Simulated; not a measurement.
# TiO2: the cell at several levels of theory, part 2 of 3

Plane waves.

**3. Relaxing with r2SCAN**

The cell of step 2 is the starting point.

Input file input.yaml:

```yaml
crystal:
  lattice:
    - [4.8552344192, 0.0, -0.0196577601]
    - [0.0, 4.9052191295, 0.0]
    - [-0.8907979812, 0.0, 5.0262941108]
  atoms:
    - { symbol: Ti, position: [0.2756319887, 0.4417784005, 0.7175130939] }
    - { symbol: Ti, position: [0.7243680113, 0.9417784005, 0.7824869061] }
    - { symbol: Ti, position: [0.7243680113, 0.5582215995, 0.2824869061] }
    - { symbol: Ti, position: [0.2756319887, 0.0582215995, 0.2175130939] }
    - { symbol: O, position: [0.4501167368, 0.7413325283, 0.9556901393] }
    - { symbol: O, position: [0.5498832632, 0.2413325283, 0.5443098607] }
    - { symbol: O, position: [0.5498832632, 0.2586674717, 0.0443098607] }
    - { symbol: O, position: [0.4501167368, 0.7586674717, 0.4556901393] }
    - { symbol: O, position: [0.0606874356, 0.3186720294, 0.35667749] }
    - { symbol: O, position: [0.9393125644, 0.8186720294, 0.14332251] }
    - { symbol: O, position: [0.9393125644, 0.6813279706, 0.64332251] }
    - { symbol: O, position: [0.0606874356, 0.1813279706, 0.85667749] }
kpoints:
  mp_grid: { grid: [6, 6, 6] }
hamiltonian:
  xc: r2scan
scf:
  occupations: { method: fermi_dirac, width: 0.02 }
relax:
  f_tol: 0.005
  cell: {}
```

The program printed:

```text
Engine: dft, x86_64-unknown-linux-gnu
Pseudopotentials: kind: paw
Pseudopotential: Ti, paw, valence charge 12, recommended cutoff 500 eV (meta_gga), Ti.paw
Pseudopotential: O, paw, valence charge 6, recommended cutoff 500 eV (meta_gga), O.paw
Functional definition: r2SCAN
  parameter k0 = 0.174
  parameter k1 = 0.065
  parameter a1 = 4.9479
  exchange = r2scan_x(k0 = k0, k1 = k1, a1 = a1)
  correlation = r2scan_c
Crystal: 12 atoms, lattice volume = 119.620 Å³
Basis set: ecut = 500 eV, 3021 PW (Γ), exchange–correlation on 144×144×160 points (64 copies of the dense FFT grid, shifted against one another)
Bands: 60, of which v1, the nominal top of the filled ones, is band 48 counted from 1 (47 counted from 0)
Symmetry: 4 space group operations
Space group: P21/c (ITA 14), of the structure as read, at distance tolerance 4.9e-5 Å
k-points: 80 of 216
Non-local potential: Ti, projectors of the file, l = 0: 3, l = 1: 2, l = 2: 3, l = 3: 1
Non-local potential: O, projectors of the file, l = 0: 2, l = 1: 2, l = 2: 1
PAW form: soft (Blöchl's): semilocal exchange-correlation on the pseudo side does not see the compensation charge
PAW frozen core: Ti, regenerated for the run's functional (the file was generated under x = pbe(κ = 0.804, μ = 0.2195149727645171), c = pbe(β = 0.06672455060314922))
PAW frozen core: O, regenerated for the run's functional (the file was generated under x = pbe(κ = 0.804, μ = 0.2195149727645171), c = pbe(β = 0.06672455060314922))
PAW one-centre angular grid: Ti, 590 points (default); XC on 160 Gauss nodes
PAW one-centre angular grid: O, 302 points (default); XC on 160 Gauss nodes
Initial density: superposition of atomic densities (neutral atoms: chi_scale 0, normalization atom), corrected by the library's trained network
Initial wavefunctions: pseudopotential atomic-orbital guess
Functional: x = r2scan, c = r2scan; τ floored in thin density (d = 2e-4 eV/Å³)
SCF iter   1: F=—  HF=-14584.621029 eV  |F-HF|=—  |Δ(HF+E_count)|=         —  Δρ=2.65e-2  dr2=9.76e-1  dr2_τ=7.53e-1  ethr=1.77e-3  ⟨swp⟩=6.1  Hψ=18204  notcnv=0
preconditioner: auto → Resta (q_TF=auto, 2.630 Å⁻¹)  ε∞=7.3  [insulator: Δε(μ)=3.141 eV  Ē_g=10.817 eV  σ=0.020 eV  W_gap=1.00  n_scr=32 (ndim 8)  ℏωp=27.2 eV  f_vac=0.026  D(μ)=0.00/eV (n_scr^D=0)  ε∞_Penn≈7.3]
SCF iter   2: F=—  HF=-14584.788048 eV  |F-HF|=—  |Δ(HF+E_count)|=   1.67e-1  Δρ=1.30e-2  dr2=1.07e-1  dr2_τ=5.50e-2  ethr=1.02e-3  ⟨swp⟩=3.0  Hψ=9736  notcnv=0  defer=586
SCF iter   3: F=—  HF=-14584.777210 eV  |F-HF|=—  |Δ(HF+E_count)|=   1.08e-2  Δρ=4.43e-3  dr2=1.29e-2  dr2_τ=1.25e-3  ethr=1.11e-4  ⟨swp⟩=2.1  Hψ=6964  notcnv=0  defer=186
automatic band count: iteration 3 solves 55 bands in place of 60: the levels show a gap, and the empty bands left out lie too high to hold charge; the band table lists the bands solved (type scf.n_extra_bands for more)
SCF iter   4: F=—  HF=-14584.778889 eV  |F-HF|=—  |Δ(HF+E_count)|=   1.68e-3  Δρ=1.38e-3  dr2=1.48e-3  dr2_τ=2.80e-4  ethr=1.35e-5  ⟨swp⟩=2.0  Hψ=6508  notcnv=0  defer=186
SCF iter   5: F=—  HF=-14584.778261 eV  |F-HF|=—  |Δ(HF+E_count)|=   6.29e-4  Δρ=3.92e-4  dr2=1.39e-4  dr2_τ=2.44e-5  ethr=1.54e-6  ⟨swp⟩=2.0  Hψ=6952  notcnv=0  defer=186
SCF iter   6: F=—  HF=-14584.778553 eV  |F-HF|=—  |Δ(HF+E_count)|=   2.93e-4  Δρ=1.34e-4  dr2=3.20e-5  dr2_τ=2.49e-6  ethr=1.45e-7  ⟨swp⟩=2.0  Hψ=6748  notcnv=0  defer=186
SCF iter   7: F=—  HF=-14584.778799 eV  |F-HF|=—  |Δ(HF+E_count)|=   2.45e-4  Δρ=3.56e-5  dr2=2.01e-6  dr2_τ=7.98e-8  ethr=3.33e-8  ⟨swp⟩=2.0  Hψ=6117  notcnv=0  defer=186
SCF iter   8: F=—  HF=-14584.778799 eV  |F-HF|=—  |Δ(HF+E_count)|=   2.54e-7  Δρ=1.29e-5  dr2=2.30e-7  dr2_τ=1.25e-8  ethr=2.10e-9  ⟨swp⟩=2.0  Hψ=6201  notcnv=0  defer=186
SCF iter   9: F=-14584.778799 eV  HF=-14584.778799 eV  |F-HF|=3.35e-10  |Δ(HF+E_count)|=   1.21e-8  Δρ=1.42e-6  dr2=3.09e-9  dr2_τ=2.08e-10  ethr=1.04e-10  ⟨swp⟩=4.0  Hψ=14385  notcnv=0
SCF 1 converged in 9 iterations: F = -14584.778799 eV  dr2 = 3.09e-9
relax step   1: F+E_penalty+E_count = -14584.77879884 eV  Δ(F+E_penalty+E_count) = +0.000e0 eV  max|allowed force component| = 8.417e-2 eV/Å  Δτ_max = 0.0000 Å  P = -5.587 GPa  Ω = 119.620 Å³  (9 SCF iters, dr2 threshold 1.00e-7 eV, accepted)
Crystal: 12 atoms, lattice volume = 117.464 Å³
Basis set: ecut = 500 eV, 2991 PW (Γ), exchange–correlation on 144×144×160 points (64 copies of the dense FFT grid, shifted against one another)
Initial density: handed on by an earlier stage of this run
Initial wavefunctions: those handed on with the density
iter 1 solved again at ethr=8.94e-6 eV; its pass at ethr=3.10e-3 eV (dr2=8.58e-3 eV) is discarded
SCF iter   1: F=—  HF=-14584.803559 eV  |F-HF|=—  |Δ(HF+E_count)|=         —  Δρ=3.05e-3  dr2=9.20e-3  dr2_τ=3.87e-2  ethr=8.94e-6  ⟨swp⟩=1.6  Hψ=23507  notcnv=0
automatic band count: iteration 1 solves 55 bands in place of 60: the levels show a gap, and the empty bands left out lie too high to hold charge; the band table lists the bands solved (type scf.n_extra_bands for more)
preconditioner: auto → Resta (q_TF=auto, 2.638 Å⁻¹)  ε∞=8.3  [insulator: Δε(μ)=2.797 eV  Ē_g=10.122 eV  σ=0.020 eV  W_gap=1.00  n_scr=32 (ndim 8)  ℏωp=27.4 eV  f_vac=0.022  D(μ)=0.00/eV (n_scr^D=0)  ε∞_Penn≈8.3]
SCF iter   2: F=—  HF=-14584.827145 eV  |F-HF|=—  |Δ(HF+E_count)|=   2.36e-2  Δρ=1.19e-3  dr2=1.70e-3  dr2_τ=3.40e-4  ethr=8.94e-6  ⟨swp⟩=2.2  Hψ=8345  notcnv=0
SCF iter   3: F=—  HF=-14584.827452 eV  |F-HF|=—  |Δ(HF+E_count)|=   3.06e-4  Δρ=6.76e-4  dr2=5.92e-4  dr2_τ=3.30e-5  ethr=1.77e-6  ⟨swp⟩=2.0  Hψ=6756  notcnv=0
SCF iter   4: F=—  HF=-14584.827250 eV  |F-HF|=—  |Δ(HF+E_count)|=   2.01e-4  Δρ=2.38e-4  dr2=7.40e-5  dr2_τ=5.01e-6  ethr=6.17e-7  ⟨swp⟩=2.0  Hψ=6655  notcnv=0
SCF iter   5: F=—  HF=-14584.827251 eV  |F-HF|=—  |Δ(HF+E_count)|=   2.08e-7  Δρ=1.26e-4  dr2=1.67e-5  dr2_τ=2.25e-6  ethr=7.71e-8  ⟨swp⟩=2.0  Hψ=6596  notcnv=0
SCF iter   6: F=—  HF=-14584.827249 eV  |F-HF|=—  |Δ(HF+E_count)|=   1.60e-6  Δρ=4.64e-5  dr2=2.48e-6  dr2_τ=2.86e-7  ethr=1.74e-8  ⟨swp⟩=2.0  Hψ=6747  notcnv=0
SCF iter   7: F=-14584.827249 eV  HF=-14584.827249 eV  |F-HF|=1.75e-7  |Δ(HF+E_count)|=   9.33e-8  Δρ=1.73e-5  dr2=3.42e-7  dr2_τ=2.84e-8  ethr=1.25e-9  ⟨swp⟩=4.2  Hψ=14975  notcnv=0
SCF 2 converged in 7 iterations: F = -14584.827249 eV  dr2 = 3.42e-7
relax step   2: F+E_penalty+E_count = -14584.82724884 eV  Δ(F+E_penalty+E_count) = -4.845e-2 eV  max|allowed force component| = 5.643e-2 eV/Å  Δτ_max = 0.0058 Å  P = -1.425 GPa  Ω = 117.464 Å³  energy of the carried Pulay correction = +1.611e-3 eV  (7 SCF iters, dr2 threshold 1.20e-6 eV, accepted)
Crystal: 12 atoms, lattice volume = 116.596 Å³
Basis set: ecut = 500 eV, 2955 PW (Γ), exchange–correlation on 144×144×160 points (64 copies of the dense FFT grid, shifted against one another)
iter 1 solved again at ethr=2.27e-6 eV; its pass at ethr=3.10e-3 eV (dr2=2.18e-3 eV) is discarded
SCF iter   1: F=—  HF=-14584.826772 eV  |F-HF|=—  |Δ(HF+E_count)|=         —  Δρ=1.58e-3  dr2=2.12e-3  dr2_τ=1.77e-2  ethr=2.27e-6  ⟨swp⟩=2.0  Hψ=22220  notcnv=0
automatic band count: iteration 1 solves 55 bands in place of 60: the levels show a gap, and the empty bands left out lie too high to hold charge; the band table lists the bands solved (type scf.n_extra_bands for more)
preconditioner: auto → Resta (q_TF=auto, 2.641 Å⁻¹)  ε∞=8.3  [insulator: Δε(μ)=2.791 eV  Ē_g=10.151 eV  σ=0.020 eV  W_gap=1.00  n_scr=32 (ndim 8)  ℏωp=27.5 eV  f_vac=0.024  D(μ)=0.00/eV (n_scr^D=0)  ε∞_Penn≈8.3]
SCF iter   2: F=—  HF=-14584.833078 eV  |F-HF|=—  |Δ(HF+E_count)|=   6.31e-3  Δρ=7.00e-4  dr2=4.03e-4  dr2_τ=8.84e-5  ethr=2.20e-6  ⟨swp⟩=2.0  Hψ=8475  notcnv=0
SCF iter   3: F=—  HF=-14584.833292 eV  |F-HF|=—  |Δ(HF+E_count)|=   2.14e-4  Δρ=3.93e-4  dr2=1.42e-4  dr2_τ=1.15e-5  ethr=4.20e-7  ⟨swp⟩=2.0  Hψ=6082  notcnv=0
SCF iter   4: F=—  HF=-14584.833294 eV  |F-HF|=—  |Δ(HF+E_count)|=   2.17e-6  Δρ=1.09e-4  dr2=1.31e-5  dr2_τ=1.25e-6  ethr=1.48e-7  ⟨swp⟩=2.0  Hψ=6536  notcnv=0
SCF iter   5: F=—  HF=-14584.833295 eV  |F-HF|=—  |Δ(HF+E_count)|=   1.06e-6  Δρ=4.91e-5  dr2=2.45e-6  dr2_τ=3.70e-7  ethr=1.37e-8  ⟨swp⟩=2.0  Hψ=6706  notcnv=0
SCF iter   6: F=-14584.833295 eV  HF=-14584.833295 eV  |F-HF|=2.11e-7  |Δ(HF+E_count)|=   3.96e-9  Δρ=1.94e-5  dr2=4.31e-7  dr2_τ=4.94e-8  ethr=1.25e-9  ⟨swp⟩=4.0  Hψ=14498  notcnv=0
SCF 3 converged in 6 iterations: F = -14584.833295 eV  dr2 = 4.31e-7
relax step   3: F+E_penalty+E_count = -14584.83329462 eV  Δ(F+E_penalty+E_count) = -6.046e-3 eV  max|allowed force component| = 5.669e-2 eV/Å  Δτ_max = 0.0058 Å  P = +0.273 GPa  Ω = 116.596 Å³  energy of the carried Pulay correction = +2.269e-3 eV  (6 SCF iters, dr2 threshold 1.20e-6 eV, accepted)
[... 13 lines left out ...]
relax step   4: F+E_penalty+E_count = -14584.83784260 eV  Δ(F+E_penalty+E_count) = -4.548e-3 eV  max|allowed force component| = 1.132e-1 eV/Å  Δτ_max = 0.0348 Å  P = -0.099 GPa  Ω = 116.120 Å³  energy of the carried Pulay correction = +2.631e-3 eV  (7 SCF iters, dr2 threshold 3.60e-7 eV, accepted)
[... 11 lines left out ...]
relax step   5: F+E_penalty+E_count = -14584.83914006 eV  Δ(F+E_penalty+E_count) = -1.297e-3 eV  max|allowed force component| = 4.078e-2 eV/Å  Δτ_max = 0.0051 Å  P = +0.071 GPa  Ω = 116.044 Å³  energy of the carried Pulay correction = +2.688e-3 eV  (5 SCF iters, dr2 threshold 8.00e-7 eV, accepted)
[... 12 lines left out ...]
relax step   6: F+E_penalty+E_count = -14584.83948033 eV  Δ(F+E_penalty+E_count) = -3.403e-4 eV  max|allowed force component| = 1.034e-2 eV/Å  Δτ_max = 0.0058 Å  P = -0.033 GPa  Ω = 116.091 Å³  energy of the carried Pulay correction = +2.652e-3 eV  (7 SCF iters, dr2 threshold 1.67e-7 eV, accepted)
[... 12 lines left out ...]
relax step   7: F+E_penalty+E_count = -14584.83958254 eV  Δ(F+E_penalty+E_count) = -1.022e-4 eV  max|allowed force component| = 1.701e-3 eV/Å  Δτ_max = 0.0022 Å  P = +0.001 GPa  Ω = 116.083 Å³  energy of the carried Pulay correction = +2.659e-3 eV  (7 SCF iters, dr2 threshold 1.63e-8 eV, accepted)
Initial wavefunctions: pseudopotential atomic-orbital guess (no wavefunctions were taken with the density)
iter 1 solved again at ethr=2.68e-8 eV; its pass at ethr=3.10e-3 eV (dr2=2.57e-5 eV) is discarded
SCF iter   1: F=—  HF=-14584.836233 eV  |F-HF|=—  |Δ(HF+E_count)|=         —  Δρ=1.12e-4  dr2=1.37e-6  dr2_τ=8.06e-6  ethr=2.68e-8  ⟨swp⟩=3.6  Hψ=30177  notcnv=0
preconditioner: auto → Resta (q_TF=auto, 2.643 Å⁻¹)  ε∞=7.8  [insulator: Δε(μ)=2.697 eV  Ē_g=10.559 eV  σ=0.020 eV  W_gap=1.00  n_scr=30 (ndim 8)  ℏωp=27.6 eV  f_vac=0.025  D(μ)=0.00/eV (n_scr^D=0)  ε∞_Penn≈7.8]
SCF iter   2: F=—  HF=-14584.836774 eV  |F-HF|=—  |Δ(HF+E_count)|=   5.41e-4  Δρ=5.88e-5  dr2=3.90e-7  dr2_τ=5.28e-7  ethr=1.43e-9  ⟨swp⟩=2.8  Hψ=7561  notcnv=0
SCF iter   3: F=—  HF=-14584.836775 eV  |F-HF|=—  |Δ(HF+E_count)|=   8.03e-7  Δρ=9.19e-6  dr2=6.98e-8  dr2_τ=1.39e-8  ethr=4.06e-10  ⟨swp⟩=2.0  Hψ=7274  notcnv=0
SCF iter   4: F=—  HF=-14584.836775 eV  |F-HF|=—  |Δ(HF+E_count)|=   7.59e-9  Δρ=1.81e-6  dr2=2.16e-9  dr2_τ=6.98e-10  ethr=7.27e-11  ⟨swp⟩=2.0  Hψ=6682  notcnv=0
SCF iter   5: F=—  HF=-14584.836775 eV  |F-HF|=—  |Δ(HF+E_count)|=  2.22e-10  Δρ=4.96e-7  dr2=1.31e-10  dr2_τ=3.63e-11  ethr=2.25e-12  ⟨swp⟩=2.0  Hψ=7342  notcnv=0
SCF iter   6: F=-14584.836775 eV  HF=-14584.836775 eV  |F-HF|=1.64e-11  |Δ(HF+E_count)|=  1.46e-10  Δρ=2.36e-7  dr2=5.37e-11  dr2_τ=7.61e-12  ethr=1.00e-12  ⟨swp⟩=4.5  Hψ=16282  notcnv=0
SCF 8 converged in 6 iterations: F = -14584.836775 eV  dr2 = 5.37e-11
relax step   8: F+E_penalty+E_count = -14584.83677464 eV  Δ(F+E_penalty+E_count) = +2.808e-3 eV  max|allowed force component| = 1.794e-3 eV/Å  Δτ_max = 0.0000 Å  P = +0.017 GPa  Ω = 116.083 Å³  stress off target by 2.60e-2 GPa  SCF on the basis re-selected at this cell (its energy is not comparable with the rows above)  (6 SCF iters)
basis re-selected at this cell: Δ(F+E_penalty+E_count) = +2.808e-3 eV, ΔP = +0.016 GPa vs the last step (what re-selecting the basis moved, of the pressure what is left beyond the Pulay correction that the steps carried, after the strain that the cell walked since its last selection, with what the two solves' SCF thresholds leave and, on support functions, any second-order correction that the steps lacked; it is no measure of the basis error at this ecutwfc). This SCF's stress stands 2.60e-2 GPa from its target on what of the cell is left free (relax.cell.stress_tol is 5.00e-2 GPa) and its largest allowed force component is 1.79e-3 eV/Å (relax.f_tol is 5.00e-3 eV/Å): within both
SCF converged after 6 iterations
Free energy (F): -14584.836775 eV
Harris-Foulkes:  -14584.836775 eV  (|F-HF|=1.64e-11)
Internal energy: -14584.836775 eV  (E = F + TS)
E sigma→0 (E₀):  -14584.836775 eV
Fermi energy:    11.321335 eV
--- Per-component energies (eV) ---
  E_band       = -756.857151
  E_kinetic    = 2508.274678
  E_local      = -5691.849432  (includes V_loc(G=0)·N_el)
  E_nonlocal   = 386.126746
  E_hartree    = 2168.184915
  E_xc         = -967.923032
  E_vxc        = -1388.756594  (∫ρ·V_xc dr)
  E_paw        = -5495.801947  (= ΣΔE_a)
  E_vpaw       = -997.704896  (= ΣTr[D̂ρ^β])
  E_aug_tail   = 0.008679  (compensation charges beyond the density's cutoff)
  E_vtau       = 90.673865  (kinetic-family band-sum trace: ∫τ·v_τ [+ j·A + Jᵃ·Aᵃ] dr)
  E_ewald      = -7490.588026
  E_core_change = -1.269356  (= ΣΔE_core)
  E_smearing   = -0.000000  (= −TS)
  E_closure    = -0.000000  (closes the sum)
  Σ components = -14584.836775   (vs F -14584.836775, Δ=0.00e0)
--- Forces (eV/Å), atoms counted from 1 ---
  atom   1  Ti     0.00050474     0.00016470     0.00044222
  atom   2  Ti    -0.00050474     0.00016470    -0.00044222
  atom   3  Ti    -0.00050474    -0.00016470    -0.00044222
  atom   4  Ti     0.00050474    -0.00016470     0.00044222
  atom   5  O     -0.00179398     0.00006652     0.00016125
  atom   6  O      0.00179398     0.00006652    -0.00016125
  atom   7  O      0.00179398    -0.00006652    -0.00016125
  atom   8  O     -0.00179398    -0.00006652     0.00016125
  atom   9  O     -0.00084963    -0.00080673     0.00008995
  atom  10  O      0.00084963    -0.00080673    -0.00008995
  atom  11  O      0.00084963     0.00080673    -0.00008995
  atom  12  O     -0.00084963     0.00080673     0.00008995
  max |Σ_I F_I| component: 8.67e-19 eV/Å
--- Stress (GPa, compression-positive) ---
        0.025235       0.000000      -0.003829
        0.000000       0.018517       0.000000
       -0.003822       0.000000       0.006618
  P = ⅓ Tr σ = 0.0168 GPa (0.168 kbar)
--- Band table (eV; the first three rows and the last of 80) ---
  k-point 0: bands = ["-48.9066", "-48.8701", "-48.8679", "-48.8667", "-24.2811", "-24.2611", "-24.2344", "-24.1591", "-24.0798", "-24.0490", "-24.0349", "-24.0142", "-23.9971", "-23.9889", "-23.9422", "-23.9125", "-9.6423", "-8.0094", "-7.9207", "-7.6459", "-7.5986", "-7.5856", "-7.5705", "-7.3463", "4.1402", "4.1560", "4.8022", "4.8795", "4.9047", "5.1167", "5.7441", "6.3114", "6.3582", "6.4803", "6.6783", "6.9113", "7.4746", "7.7993", "7.8653", "7.9437", "8.1715", "8.6708", "8.6747", "8.8893", "9.2680", "9.3754", "9.9249", "9.9804", "12.8080", "12.9093", "13.2788", "13.3978", "13.5657", "13.6406", "13.9175", "14.1691", "14.2956", "14.5871", "14.9981", "15.0022"]
  k-point 1: bands = ["-48.9041", "-48.8709", "-48.8698", "-48.8666", "-24.2688", "-24.2430", "-24.2318", "-24.1689", "-24.0810", "-24.0611", "-24.0386", "-24.0187", "-23.9896", "-23.9812", "-23.9444", "-23.9297", "-9.5451", "-8.1303", "-7.8903", "-7.6770", "-7.6209", "-7.5688", "-7.5604", "-7.3601", "4.1957", "4.2781", "4.9108", "4.9166", "5.0926", "5.1811", "5.6977", "6.2288", "6.2614", "6.4889", "6.8005", "6.9950", "7.4371", "7.5044", "7.9211", "8.0754", "8.0942", "8.5029", "8.6884", "8.7669", "9.1468", "9.2919", "9.7842", "9.8935", "12.8121", "12.9784", "13.2419", "13.3652", "13.6227", "13.6793", "13.9983", "14.1918", "14.3306", "14.4198", "14.9936", "15.0721"]
  k-point 2: bands = ["-48.8971", "-48.8781", "-48.8691", "-48.8671", "-24.2346", "-24.2239", "-24.2038", "-24.1785", "-24.1246", "-24.0656", "-24.0436", "-24.0095", "-23.9858", "-23.9828", "-23.9589", "-23.9499", "-9.2726", "-8.4603", "-7.8124", "-7.7044", "-7.6381", "-7.5890", "-7.5273", "-7.4149", "4.3736", "4.5944", "4.8836", "5.0021", "5.5429", "5.5429", "5.6792", "5.9487", "6.0195", "6.7079", "6.9732", "7.0341", "7.3316", "7.3862", "7.7142", "7.7338", "8.2378", "8.2865", "8.3685", "8.7594", "8.8784", "9.3340", "9.3839", "9.7284", "12.8737", "13.1216", "13.1678", "13.2725", "13.7206", "13.7512", "14.0823", "14.1663", "14.3536", "14.4489", "15.0087", "15.0916"]
  k-point 79: bands = ["-48.8827", "-48.8827", "-48.8729", "-48.8729", "-24.2566", "-24.2566", "-24.2518", "-24.2518", "-24.0658", "-24.0658", "-23.9806", "-23.9806", "-23.9780", "-23.9780", "-23.9506", "-23.9506", "-8.5240", "-8.5240", "-8.1130", "-8.1130", "-7.6306", "-7.6306", "-7.5307", "-7.5307", "5.2032", "5.2032", "5.2880", "5.2880", "5.5531", "5.5531", "5.9710", "5.9710", "6.6949", "6.6949", "6.8607", "6.8607", "7.2976", "7.2976", "7.4016", "7.4016", "7.9456", "7.9456", "8.5282", "8.5282", "8.7691", "8.7691", "9.0280", "9.0280", "12.9346", "12.9346", "13.2692", "13.2692", "13.6682", "13.6682", "13.7912", "13.7912", "14.2024", "14.2024", "14.4134", "14.4134"]
--- Relaxed structure (7 steps of the walk, 7 accepted, 1 SCFs on fresh bases) ---
  F+E_penalty+E_count = -14584.83677464 eV   max|allowed force component| = 1.794e-3 eV/Å   (the final SCF, on the basis selected at the relaxed cell)
  cell:  # Å, volume = 116.0826 Å³
    - [4.803529574306856, 0.0, -0.0013446606174622351]
    - [0.0, 4.8665428415739544, 0.0]
    - [-0.862597388181859, 0.0, 4.966007198197098]
  atoms:
    - { symbol: Ti, position: [0.27701241887585104, 0.44548490172304833, 0.7145329280384047] }
    - { symbol: Ti, position: [0.722987581124149, 0.9454849017230483, 0.7854670719615953] }
    - { symbol: Ti, position: [0.7229875811241488, 0.5545150982769517, 0.28546707196159526] }
    - { symbol: Ti, position: [0.2770124188758511, 0.05451509827695161, 0.21453292803840476] }
    - { symbol: O, position: [0.44630153738781536, 0.742001372242011, 0.9634306967991549] }
    - { symbol: O, position: [0.5536984626121847, 0.24200137224201113, 0.5365693032008452] }
    - { symbol: O, position: [0.5536984626121848, 0.25799862775798893, 0.03656930320084529] }
    - { symbol: O, position: [0.4463015373878153, 0.757998627757989, 0.4634306967991547] }
    - { symbol: O, position: [0.06357700972379333, 0.3224481924433305, 0.3521400061513797] }
    - { symbol: O, position: [0.936422990276207, 0.8224481924433306, 0.1478599938486202] }
    - { symbol: O, position: [0.9364229902762067, 0.6775518075566695, 0.6478599938486201] }
    - { symbol: O, position: [0.0635770097237933, 0.17755180755666947, 0.8521400061513796] }
```

Wall time 45 s (1 × NVIDIA H100 80GB HBM3 with 2 threads of AMD EPYC 7R13 (Zen 3), shared host); peak host memory 1.4 GiB.

The steps:

| step | energy change (meV/atom) | largest force (eV/Å) | pressure (GPa) | volume (Å³/atom) |
| --- | --- | --- | --- | --- |
| 1 | 0.0 | 0.0842 | -5.59 | 9.968 |
| 2 | -4.0 | 0.0564 | -1.42 | 9.789 |
| 3 | -4.5 | 0.0567 | 0.27 | 9.716 |
| 4 | -4.9 | 0.1132 | -0.10 | 9.677 |
| 5 | -5.0 | 0.0408 | 0.07 | 9.670 |
| 6 | -5.1 | 0.0103 | -0.03 | 9.674 |
| 7 | -5.1 | 0.0017 | 0.00 | 9.674 |
| 8 | -4.8 | 0.0018 | 0.02 | 9.674 |

Step 8 solves the same cell on a plane-wave basis chosen anew, so the energy can jump there without a move.

The table lists every geometry solved, with passes on a fresh basis, whose energies don't compare exactly with the rows above.

|  | before | after | change |
| --- | --- | --- | --- |
| a (Å) | 4.855 | 4.804 | -1.07 % |
| b (Å) | 4.905 | 4.867 | -0.79 % |
| c (Å) | 5.105 | 5.040 | -1.26 % |
| β (°) | 100.282 | 99.870 | -0.41 % |
| volume (Å³/atom) | 9.968 | 9.674 | -2.96 % |
| shortest distance (Å) | 1.868 | 1.864 | -0.21 % |
| space group | P2_1/c | P2_1/c | same |

(Part 2 of 3 ends here.)
